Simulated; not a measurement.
# LiHfMg6: single points about a listed cell

Aim: see how energy, forces, stress and gap of LiHfMg6 answer to random distortions, swapped elements, distortions that keep the symmetry. Nothing is relaxed unless a step says so.

Program: an electronic-structure code. Level of theory: DFT PBE, scalar-relativistic, plane waves, PAW. These are calculated values, not measurements.

## 1. The structure to begin with

Symmetry: Amm2, No. 38, orthorhombic system. Conventional cell: a = 5.070 Å, b = 6.330 Å, c = 11.033 Å, α = 90.00°, β = 90.00°, γ = 90.00°. Around Li (site symmetry mm2) lie 10 Mg at 3.12 to 3.22 Å and 2 Hf at 3.13 Å. Around Mg (site symmetry m) lie 2 Hf at 3.10 Å and 8 Mg at 3.11 to 3.22 Å and 2 Li at 3.14 to 3.22 Å. Around Mg (site symmetry mm2) lie 10 Mg at 3.14 to 3.18 Å and 2 Li at 3.17 Å. Mg (site symmetry m) is surrounded by 8 Mg at 3.11 to 3.22 Å and 2 Li at 3.12 Å and 2 Hf at 3.18 Å. Mg (site symmetry mm2) is surrounded by 10 Mg at 3.13 to 3.22 Å and 2 Hf at 3.17 Å. Around Hf (site symmetry mm2) lie 10 Mg at 3.10 to 3.18 Å and 2 Li at 3.13 Å.

Structure file:

```
CELL_PARAMETERS angstrom
5.07039 0.00000 0.00000
0.00000 3.16518 5.51628
0.00000 -3.16518 5.51628
ATOMIC_POSITIONS crystal
Li 0.00000 0.83223 0.83223
Mg 0.00000 0.33936 0.83022
Mg 0.00000 0.83022 0.33936
Mg 0.00000 0.33322 0.33322
Mg 0.50000 0.16301 0.67176
Mg 0.50000 0.67176 0.16301
Mg 0.50000 0.16466 0.16466
Hf 0.50000 0.66555 0.66555
```

The structure comes from the Materials Project (structure only).

## 2. Reference: the cell as listed

File input.yaml:

```yaml
crystal:
  lattice:
    - [5.070394, 0.0, 0.0]
    - [0.0, 3.1651815, 5.516277]
    - [0.0, -3.1651815, 5.516277]
  atoms:
    - { symbol: Li, position: [0.0, 0.832226, 0.832226] }
    - { symbol: Mg, position: [0.0, 0.339361, 0.830219] }
    - { symbol: Mg, position: [0.0, 0.830219, 0.339361] }
    - { symbol: Mg, position: [0.0, 0.333222, 0.333222] }
    - { symbol: Mg, position: [0.5, 0.163005, 0.671759] }
    - { symbol: Mg, position: [0.5, 0.671759, 0.163005] }
    - { symbol: Mg, position: [0.5, 0.164658, 0.164658] }
    - { symbol: Hf, position: [0.5, 0.665549, 0.665549] }
basis:
  ecutwfc: 420
kpoints:
  mp_grid: { grid: [8, 8, 8] }
hamiltonian:
  xc: pbe
scf:
  occupations: { method: gaussian, width: 0.1 }
output:
  forces: true
  stress: true
  eigenvalues: true
  populations: true
  write_density: true
  write_potential: true
  elf: true
  volumetric_format: npy
```

On the command line:

```
> dft run input.yaml --threads 1 --pin off --max-ram 2560MiB --backend cpu --events-out ev --progress --plain --runs-dir out
```

The program printed (excerpt; [...] marks lines left out):

```text
Warning: RAYON_NUM_THREADS=1 ignored (pool sized by the plan → 1); use --threads N
[...]
Pseudopotentials: kind: paw
Pseudopotential: Li, paw, valence charge 3, recommended cutoff 420 eV (normal), Li.paw
Pseudopotential: Mg, paw, valence charge 10, recommended cutoff 420 eV (normal), Mg.paw
Pseudopotential: Hf, paw, valence charge 26, recommended cutoff 420 eV (normal), Hf.paw
Functional definition: PBE
[...]
Crystal: 8 atoms, lattice volume = 177.058 Å³
Basis set: ecut = 420 eV, 3473 PW (Γ), exchange–correlation on 72×90×90 points (8 copies of the dense FFT grid, shifted against one another)
Bands: 54, of which v1, the nominal top of the filled ones, is band 45 counted from 1 (44 counted from 0)
Symmetry: 4 space group operations
Space group: Amm2 (ITA 38), of the structure as read, at distance tolerance 5.6e-5 Å
k-points: 105 of 512 (time reversal used)
[...]
SCF iter   1: F=—  HF=-27467.956143 eV  |F-HF|=—  |Δ(HF+E_count)|=         —  Δρ=2.42e-3  dr2=2.90e-2  ethr=1.77e-3  ⟨swp⟩=7.2  Hψ=23557  notcnv=0
[...]
SCF iter   8: F=-27467.950639 eV  HF=-27467.950639 eV  |F-HF|=9.57e-9  |Δ(HF+E_count)|=   1.40e-8  Δρ=2.26e-6  dr2=1.47e-8  ethr=1.12e-10  ⟨swp⟩=12.1  Hψ=36273  notcnv=0
[...]
SCF converged after 8 iterations
Free energy (F): -27467.950639 eV
[...]
E sigma→0 (E₀):  -27467.933593 eV
Entropy (-TS):   -0.034092 eV (-4.261 meV/atom)
Fermi energy:    6.884302 eV
[...]
--- Forces (eV/Å), atoms counted from 1 ---
  atom   1  Li     0.00000000     0.00000000    -0.02444300
  atom   2  Mg     0.00000000     0.05316741     0.03423823
  atom   3  Mg     0.00000000    -0.05316741     0.03423823
  atom   4  Mg     0.00000000     0.00000000    -0.00366674
  atom   5  Mg     0.00000000    -0.04883517     0.00182103
  atom   6  Mg     0.00000000     0.04883517     0.00182103
  atom   7  Mg     0.00000000     0.00000000    -0.03904574
  atom   8  Hf     0.00000000     0.00000000    -0.00497191
[...]
--- Stress (GPa, compression-positive) ---
       -0.271445       0.000000       0.000000
        0.000000       0.168672       0.000000
        0.000000       0.000000       0.117882
  P = ⅓ Tr σ = 0.0050 GPa (0.050 kbar)
--- Band table (eV; the first three rows and the last of 105) ---
[...]
--- Löwdin populations: 8 sites ---
  site symbol       q [e]
     0     Li      3.0560
     1     Mg      9.2832
     2     Mg      9.2832
     3     Mg      9.3155
     4     Mg      9.2788
     5     Mg      9.2788
     6     Mg      9.3032
     7     Hf     27.2251
  spilling = 0.033442 (of n_electrons = 89.000000)
```

Wall time 1.8 min (1 thread of Intel Xeon at 2.70GHz, shared host); peak memory 0.88 GiB.

Per atom:

| atom | Löwdin electrons |
| --- | --- |
| Li1 | 3.06 |
| Mg2 | 9.28 |
| Mg3 | 9.28 |
| Mg4 | 9.32 |
| Mg5 | 9.28 |
| Mg6 | 9.28 |
| Mg7 | 9.30 |
| Hf8 | 27.23 |

The Löwdin counts miss 2.98 of the 89 electrons, which the atomic orbitals do not span, so they are no charges.

Axes a, b and c in the maps are those of this run's conventional cell (a, b, c = 5.070, 6.330, 11.033 Å).

Density in a lattice plane of the grid's cell (edges 5.07 and 11.03 Å, at 0.000 of the third edge), which holds Li and Mg and Hf.

Values in e/Å³, 12 rows by 6 columns:
```
 0.06  0.06  0.09  0.11  0.09  0.06
 8.82  0.08  0.11  0.15  0.11  0.08
 0.08  0.08  0.20  1.05  0.20  0.08
 0.12  0.13  2.00 33.43  2.00  0.13
 0.12  0.12  0.23  1.41  0.23  0.12
 0.09  0.09  0.10  0.12  0.10  0.09
 0.16  0.10  0.09  0.10  0.09  0.10
29.47  0.22  0.09  0.09  0.09  0.22
 0.15  0.10  0.10  0.13  0.10  0.10
 0.09  0.09  0.22 29.42  0.22  0.09
 0.09  0.09  0.09  0.17  0.09  0.09
 0.07  0.06  0.07  0.08  0.07  0.06
```
Columns run along the first of these edges and rows up along the second, over one cell in 6 and 12 even steps from the bottom left corner. Atoms in the plane (fractional): Li at (0.00, 0.83), Mg at (0.00, 0.33), Mg at (0.50, 0.16), Hf at (0.50, 0.67).

ELF in the same plane.

Values, 12 rows by 6 columns:
```
0.04 0.28 0.58 0.63 0.58 0.28
0.97 0.04 0.70 0.76 0.70 0.04
0.05 0.29 0.12 0.38 0.12 0.29
0.78 0.50 0.53 0.78 0.53 0.50
0.64 0.53 0.13 0.45 0.13 0.53
0.46 0.48 0.50 0.49 0.50 0.48
0.06 0.31 0.55 0.52 0.55 0.31
0.19 0.10 0.51 0.45 0.51 0.10
0.04 0.32 0.32 0.04 0.32 0.32
0.50 0.52 0.09 0.20 0.09 0.52
0.51 0.51 0.22 0.06 0.22 0.51
0.46 0.41 0.35 0.33 0.35 0.41
```
Columns run along the first of these edges and rows up along the second, over one cell in 6 and 12 even steps from the bottom left corner. Atoms in the plane (fractional): Li at (0.00, 0.83), Mg at (0.00, 0.33), Mg at (0.50, 0.16), Hf at (0.50, 0.67).

Both are smooth fields of the valence electrons: close to the nuclei they are not physical.

The highest ELF values outside the cores: 0.81 between the atoms, 1.7 Å from Mg; 0.58 on the Mg–Mg line, 1.6 Å from Mg.

## 3. The same system, input altered

input.yaml: that of step 2 with these lines changed.

```diff
@@ -14,4 +14,2 @@
     - { symbol: Hf, position: [0.5, 0.665549, 0.665549] }
-basis:
-  ecutwfc: 420
 kpoints:
@@ -19,13 +17,10 @@
 hamiltonian:
-  xc: pbe
+  xc: r2scan
+  hubbard: { sites: [{ species: Hf, l: d, u_eff: 5.0 }], double_counting: fll }
 scf:
   occupations: { method: gaussian, width: 0.1 }
+  initial_density: { chi_scale: 0.3 }
 output:
   forces: true
+  eigenvalues: true
   stress: true
-  eigenvalues: true
-  populations: true
-  write_density: true
-  write_potential: true
-  elf: true
-  volumetric_format: npy
```

On the command line:

```
> dft run input.yaml --threads 1 --pin off --max-ram 2560MiB --backend cpu --events-out ev --progress --plain --runs-dir out
```

The program printed:

```text
Warning: RAYON_NUM_THREADS=1 ignored (pool sized by the plan → 1); use --threads N
Li: projections on atomic orbitals take those of the free atom 1s2 2s1, of charge +0.00 (hamiltonian.pseudopotentials.projection_atoms); the dataset's partial waves leave at most 8.9e-11 of an orbital's norm unspanned inside its sphere
Mg: projections on atomic orbitals take those of the free atom [He] 2s2 2p6 3s2, of charge +0.00 (hamiltonian.pseudopotentials.projection_atoms); the dataset's partial waves leave at most 2.0e-8 of an orbital's norm unspanned inside its sphere
Hf: projections on atomic orbitals take those of the free atom [Kr 4d10] 4f14 5s2 5p6 5d2 6s2, of charge +0.00 (hamiltonian.pseudopotentials.projection_atoms); the dataset's partial waves leave at most 4.9e-5 of an orbital's norm unspanned inside its sphere
Engine: dft, x86_64-unknown-linux-gnu
Pseudopotentials: kind: paw
Pseudopotential: Li, paw, valence charge 3, recommended cutoff 500 eV (meta_gga), Li.paw
Pseudopotential: Mg, paw, valence charge 10, recommended cutoff 500 eV (meta_gga), Mg.paw
Pseudopotential: Hf, paw, valence charge 26, recommended cutoff 500 eV (meta_gga), Hf.paw
Functional definition: r2SCAN
  parameter k0 = 0.174
  parameter k1 = 0.065
  parameter a1 = 4.9479
  exchange = r2scan_x(k0 = k0, k1 = k1, a1 = a1)
  correlation = r2scan_c
Crystal: 8 atoms, lattice volume = 177.058 Å³
Basis set: ecut = 500 eV, 4473 PW (Γ), exchange–correlation on 160×192×192 points (64 copies of the dense FFT grid, shifted against one another)
Bands: 54, of which v1, the nominal top of the filled ones, is band 45 counted from 1 (44 counted from 0)
Symmetry: 4 space group operations
Space group: Amm2 (ITA 38), of the structure as read, at distance tolerance 5.6e-5 Å
k-points: 105 of 512 (time reversal used)
Non-local potential: Li, projectors of the file, l = 0: 3, l = 1: 2, l = 2: 1
Non-local potential: Mg, projectors of the file, l = 0: 3, l = 1: 2, l = 2: 1
Non-local potential: Hf, projectors of the file, l = 0: 3, l = 1: 2, l = 2: 2, l = 3: 3
PAW form: soft (Blöchl's): semilocal exchange-correlation on the pseudo side does not see the compensation charge
PAW frozen core: Mg, regenerated for the run's functional (the file was generated under x = pbe(κ = 0.804, μ = 0.2195149727645171), c = pbe(β = 0.06672455060314922))
PAW frozen core: Hf, regenerated for the run's functional (the file was generated under x = pbe(κ = 0.804, μ = 0.2195149727645171), c = pbe(β = 0.06672455060314922))
PAW one-centre angular grid: Li, 302 points (default); XC on 327 of its mesh's 2665 points in the sphere
PAW one-centre angular grid: Mg, 302 points (default); XC on 224 Gauss nodes
PAW one-centre angular grid: Hf, 974 points (default); XC on 160 Gauss nodes
Initial density: superposition of atomic densities (chi_scale 0.3, normalization cell, long waves kept (reshape's long-wave potential 0.00 eV rms))
Initial wavefunctions: pseudopotential atomic-orbital guess
Functional: x = r2scan, c = r2scan; τ floored in thin density (d = 2e-4 eV/Å³)
SCF iter   1: F=—  HF=-27490.015024 eV  |F-HF|=—  |Δ(HF+E_count)|=         —  Δρ=2.90e-2  dr2=3.93e0  dr2_τ=1.30e-1  ethr=3.10e-3  ⟨swp⟩=7.3  Hψ=20889  notcnv=0
preconditioner: auto → Kerker (q_TF=auto, 2.433 Å⁻¹)  [metal: Δε(μ)=0.005 eV  Ē_g=9.761 eV  σ=0.100 eV  W_gap=0.03  n_scr=44 (ndim 8)  ℏωp=15.5 eV  f_vac=0.000  D(μ)=2.76/eV (n_scr^D=8)]
SCF iter   2: F=—  HF=-27489.783790 eV  |F-HF|=—  |Δ(HF+E_count)|=   2.31e-1  Δρ=1.81e-2  dr2=1.38e0  dr2_τ=2.68e-2  ethr=3.10e-3  ⟨swp⟩=2.5  Hψ=7402  notcnv=0  defer=267
SCF iter   3: F=—  HF=-27490.129385 eV  |F-HF|=—  |Δ(HF+E_count)|=   3.46e-1  Δρ=1.21e-2  dr2=1.07e0  dr2_τ=1.76e-2  ethr=1.55e-3  ⟨swp⟩=2.9  Hψ=8494  notcnv=0  defer=267
SCF iter   4: F=—  HF=-27490.322033 eV  |F-HF|=—  |Δ(HF+E_count)|=   1.93e-1  Δρ=1.07e-2  dr2=5.96e-1  dr2_τ=1.07e-2  ethr=1.21e-3  ⟨swp⟩=2.1  Hψ=11229  notcnv=0  defer=314
SCF iter   5: F=—  HF=-27490.272099 eV  |F-HF|=—  |Δ(HF+E_count)|=   4.99e-2  Δρ=8.43e-3  dr2=3.63e-1  dr2_τ=5.56e-2  ethr=6.69e-4  ⟨swp⟩=3.3  Hψ=11395  notcnv=0  defer=302
SCF iter   6: F=—  HF=-27490.239870 eV  |F-HF|=—  |Δ(HF+E_count)|=   3.22e-2  Δρ=4.04e-3  dr2=8.98e-2  dr2_τ=3.19e-4  ethr=4.08e-4  ⟨swp⟩=2.3  Hψ=7869  notcnv=0  defer=295
SCF iter   7: F=—  HF=-27490.236523 eV  |F-HF|=—  |Δ(HF+E_count)|=   3.35e-3  Δρ=1.74e-3  dr2=6.02e-3  dr2_τ=1.27e-3  ethr=1.01e-4  ⟨swp⟩=2.0  Hψ=7837  notcnv=0  defer=308
SCF iter   8: F=—  HF=-27490.247445 eV  |F-HF|=—  |Δ(HF+E_count)|=   1.09e-2  Δρ=1.28e-3  dr2=3.05e-3  dr2_τ=8.37e-5  ethr=6.77e-6  ⟨swp⟩=2.0  Hψ=9783  notcnv=0  defer=299
SCF iter   9: F=—  HF=-27490.259637 eV  |F-HF|=—  |Δ(HF+E_count)|=   1.22e-2  Δρ=1.31e-3  dr2=3.44e-3  dr2_τ=2.45e-4  ethr=3.42e-6  ⟨swp⟩=2.1  Hψ=9649  notcnv=0  defer=299
SCF iter  10: F=—  HF=-27490.269700 eV  |F-HF|=—  |Δ(HF+E_count)|=   1.01e-2  Δρ=1.67e-3  dr2=5.81e-3  dr2_τ=1.27e-4  ethr=3.42e-6  ⟨swp⟩=2.0  Hψ=7757  notcnv=0  defer=289
[... 6 lines left out ...]
SCF iter  17: F=—  HF=-27490.255814 eV  |F-HF|=—  |Δ(HF+E_count)|=   1.75e-3  Δρ=9.82e-4  dr2=1.81e-3  dr2_τ=4.19e-5  ethr=1.81e-6  ⟨swp⟩=1.9  Hψ=5888  notcnv=0  defer=284
SCF iter  18: F=—  HF=-27490.258402 eV  |F-HF|=—  |Δ(HF+E_count)|=   2.59e-3  Δρ=9.04e-4  dr2=1.60e-3  dr2_τ=3.47e-5  ethr=1.81e-6  ⟨swp⟩=2.0  Hψ=7295  notcnv=0  defer=284
SCF iter  19: F=—  HF=-27490.260820 eV  |F-HF|=—  |Δ(HF+E_count)|=   2.42e-3  Δρ=8.84e-4  dr2=1.65e-3  dr2_τ=2.03e-5  ethr=1.79e-6  ⟨swp⟩=2.0  Hψ=9650  notcnv=0  defer=285
SCF iter  20: F=—  HF=-27490.264636 eV  |F-HF|=—  |Δ(HF+E_count)|=   3.82e-3  Δρ=1.06e-3  dr2=2.95e-3  dr2_τ=4.52e-5  ethr=1.79e-6  ⟨swp⟩=2.0  Hψ=9552  notcnv=0  defer=285
SCF iter  21: F=-27490.270614 eV  HF=-27490.267600 eV  |F-HF|=3.01e-3  |Δ(HF+E_count)|=   2.96e-3  Δρ=9.86e-4  dr2=1.79e-3  dr2_τ=1.69e-5  ethr=1.79e-6  ⟨swp⟩=2.0  Hψ=7791  notcnv=0  defer=286
SCF iter  22: F=-27490.288774 eV  HF=-27490.283680 eV  |F-HF|=5.09e-3  |Δ(HF+E_count)|=   1.61e-2  Δρ=1.33e-3  dr2=5.02e-3  dr2_τ=6.11e-5  ethr=1.79e-6  ⟨swp⟩=2.3  Hψ=10140  notcnv=0  defer=286  recentre
SCF iter  23: F=-27490.265293 eV  HF=-27490.262582 eV  |F-HF|=2.71e-3  |Δ(HF+E_count)|=   2.11e-2  Δρ=1.01e-3  dr2=2.46e-3  dr2_τ=3.49e-5  ethr=1.79e-6  ⟨swp⟩=2.6  Hψ=10610  notcnv=0  defer=286
SCF iter  24: F=-27490.272932 eV  HF=-27490.270451 eV  |F-HF|=2.48e-3  |Δ(HF+E_count)|=   7.87e-3  Δρ=1.10e-3  dr2=3.29e-3  dr2_τ=5.25e-5  ethr=1.79e-6  ⟨swp⟩=2.0  Hψ=10296  notcnv=0  defer=287
SCF iter  25: F=-27490.280242 eV  HF=-27490.277471 eV  |F-HF|=2.77e-3  |Δ(HF+E_count)|=   7.02e-3  Δρ=1.23e-3  dr2=4.83e-3  dr2_τ=5.92e-5  ethr=1.79e-6  ⟨swp⟩=2.0  Hψ=9971  notcnv=0  defer=287
SCF iter  26: F=-27490.273156 eV  HF=-27490.270498 eV  |F-HF|=2.66e-3  |Δ(HF+E_count)|=   6.97e-3  Δρ=1.02e-3  dr2=1.62e-3  dr2_τ=2.03e-5  ethr=1.79e-6  ⟨swp⟩=2.1  Hψ=9975  notcnv=0  defer=287
Error: SIGTERM received: cancelled by the caller after 26 completed SCF iterations
```

It took 4.9 min on 1 thread of Intel Xeon at 2.70GHz, shared host.

Convergence of the two runs. The quantity is the density residual dr2, in eV.

| cycle | this run | step 2 |
| --- | --- | --- |
| 1 | 3.93 | 0.029 |
| 3 | 1.07 | 9.6e-4 |
| 6 | 0.0898 | 1.6e-6 |
| 8 | 0.00305 | 1.5e-8 |
| 10 | 0.00581 | - |
| 12 | 0.00279 | - |
| 15 | 0.00199 | - |
| 17 | 0.00181 | - |
| 19 | 0.00165 | - |
| 21 | 0.00179 | - |
| 24 | 0.00329 | - |
| 26 | 0.00162 | - |

## 4. What went wrong

The time limit ended the SCF at cycle 26, unconverged. The density residual dr2 started at 3.93 and has levelled off near 0.00162 eV. Nothing that it prints is a result.

The size of the job: 8 atoms, 54 bands, 26 SCF cycles over all loops.


## 5. Random moves and strain, cell strained

What differs from the listed cell: strain xx, yy, zz, yz, xz, xy = +1.1, -1.5, +2.0, +0.2, +1.1, -0.3 %; atoms moved by 0.15 Å root mean square, at most 0.23 Å.

File input.yaml:

```yaml
crystal:
  lattice:
    - [5.1239373606, -0.0128788008, 0.0550137749]
    - [0.0518120444, 3.1306833102, 5.6313295999]
    - [0.0678911665, -3.1049774594, 5.6165798541]
  atoms:
    - { symbol: Li, position: [0.0247041946, 0.8220642078, 0.8395924286] }
    - { symbol: Mg, position: [0.0086699377, 0.3365640063, 0.8118241645] }
    - { symbol: Mg, position: [-0.020101002, 0.8263658894, 0.3515385657] }
    - { symbol: Mg, position: [-0.018925551, 0.368810623, 0.3028144076] }
    - { symbol: Mg, position: [0.5017828989, 0.1868521817, 0.6558011973] }
    - { symbol: Mg, position: [0.498073128, 0.6766792705, 0.172670654] }
    - { symbol: Mg, position: [0.5110168953, 0.1286806568, 0.1883770755] }
    - { symbol: Hf, position: [0.4947794984, 0.6539837442, 0.6773789271] }
basis:
  ecutwfc: 420
kpoints:
  mp_grid: { grid: [6, 6, 6] }
hamiltonian:
  xc: pbe
scf:
  occupations: { method: gaussian, width: 0.1 }
output:
  forces: true
  stress: true
  eigenvalues: true
  write_density: true
  write_potential: true
  elf: true
  volumetric_format: npy
```

On the command line:

```
> dft run input.yaml --threads 1 --pin off --max-ram 2560MiB --backend cpu --events-out ev --progress --plain --runs-dir out
```

The program printed (excerpt; [...] marks lines left out):

```text
Warning: RAYON_NUM_THREADS=1 ignored (pool sized by the plan → 1); use --threads N
[...]
Pseudopotentials: kind: paw
Pseudopotential: Li, paw, valence charge 3, recommended cutoff 420 eV (normal), Li.paw
Pseudopotential: Mg, paw, valence charge 10, recommended cutoff 420 eV (normal), Mg.paw
Pseudopotential: Hf, paw, valence charge 26, recommended cutoff 420 eV (normal), Hf.paw
Functional definition: PBE
[...]
Crystal: 8 atoms, lattice volume = 179.669 Å³
Basis set: ecut = 420 eV, 3515 PW (Γ), exchange–correlation on 72×90×90 points (8 copies of the dense FFT grid, shifted against one another)
Bands: 54, of which v1, the nominal top of the filled ones, is band 45 counted from 1 (44 counted from 0)
Symmetry: 1 space group operations
Space group: P1 (ITA 1), of the structure as read, at distance tolerance 5.6e-5 Å
k-points: 112 of 216 (time reversal used)
[...]
SCF converged after 8 iterations
Free energy (F): -27467.693477 eV
[...]
E sigma→0 (E₀):  -27467.677284 eV
Entropy (-TS):   -0.032386 eV (-4.048 meV/atom)
Fermi energy:    6.747369 eV
[...]
--- Forces (eV/Å), atoms counted from 1 ---
  atom   1  Li    -0.25813868     0.32669764     0.00729255
  atom   2  Mg    -0.15540475    -0.27581836     0.15973060
  atom   3  Mg     0.50307212     0.09224911     0.03554810
  atom   4  Mg     0.32239825    -0.25745828    -0.36344582
  atom   5  Mg     0.00457875    -0.48139147    -0.26941932
  atom   6  Mg    -0.17717172     0.21648468    -0.17821804
  atom   7  Mg    -0.39444945     0.70161884     0.24534286
  atom   8  Hf     0.15510068    -0.32236345     0.36318844
[...]
--- Stress (GPa, compression-positive) ---
       -0.589737       0.247538      -0.588250
        0.247538       1.231176       0.769374
       -0.588250       0.769374      -0.461855
  P = ⅓ Tr σ = 0.0599 GPa (0.599 kbar)
--- Band table (eV; the first three rows and the last of 112) ---
[...]
```

It took 1.8 min on 1 thread of Intel Xeon at 2.70GHz, shared host; peak memory 0.92 GiB.

Density in a lattice plane of the grid's cell (edges 6.44 and 6.42 Å, at 0.009 of the third edge), which holds Li and Mg.

Ten even steps from ' ' (0.05 e/Å³) to '@' (26.61 e/Å³):
```
                                                
            ......                    ..        
            ::**##::                  ::::      
              ==@@##::                  ....    
                --==::                          
                                                
                                                
                                                
                                                
                                                
                                                
                ..                  ::++==..    
              ::++==..              ..**%%==    
              ..**@@==                ..====..  
                ..====..                        
                                                
                                                
                                                
                                                
                                                
```
Columns run along the first of these edges and rows up along the second, over one cell in 24 and 20 even steps from the bottom left corner. Atoms in the plane (fractional): Li at (0.82, 0.84), Mg at (0.34, 0.81), Mg at (0.83, 0.35), Mg at (0.37, 0.30).

ELF in the same plane.

Ten even steps from ' ' (0.02) to '@' (0.99):
```
--==--..    ....    ::==++++==..    ....    ..::
------..  ..--==--..  ::==++==::  ..##@@**..  ..
..----::  ..==--::--::  ::++++--    **@@@@%%..  
  ::----..  ----::::--....==**++--  ..##@@@@==  
  ::--==--    ------==::  --**##**--    --++::  
  ..--====--..  ..::::..  ::**####**==..        
..::--========::          --**######**++--..    
----========++==--::....::==************++==--::
==========----============++++==::::::::========
======--::..  ....--==========::          ::--==
======--..          ..--====--..  ..----::    --
--====--..  ::----::    --==--..  ::==------..  
..--====..  ::==------..  --==--  ..----::----  
  ::====::  ..----::----  ..====::  ..==------..
  ..--====::  ..------==..  --++==::  ..::----..
  ::--======::  ..::----..  ::==++==--..        
..--==========--..          ::++++++====::..    
--================--::....::==++++========------
========--::----================--::::::----====
======::..      ..--++++++++==::          ::----
```
Columns run along the first of these edges and rows up along the second, over one cell in 24 and 20 even steps from the bottom left corner. Atoms in the plane (fractional): Li at (0.82, 0.84), Mg at (0.34, 0.81), Mg at (0.83, 0.35), Mg at (0.37, 0.30).

Both are smooth fields of the valence electrons: close to the nuclei they are not physical.

Outside the cores ELF peaks at 0.79 between the atoms, 1.7 Å from Mg; 0.59 on the Mg–Mg line, 1.7 Å from Mg.

Sizes of the forces (eV/Å): Li1 0.42, Mg2 0.35, Mg3 0.51, Mg4 0.55, Mg5 0.55, Mg6 0.33, Mg7 0.84, Hf8 0.51.

[end of part 1 of 2]
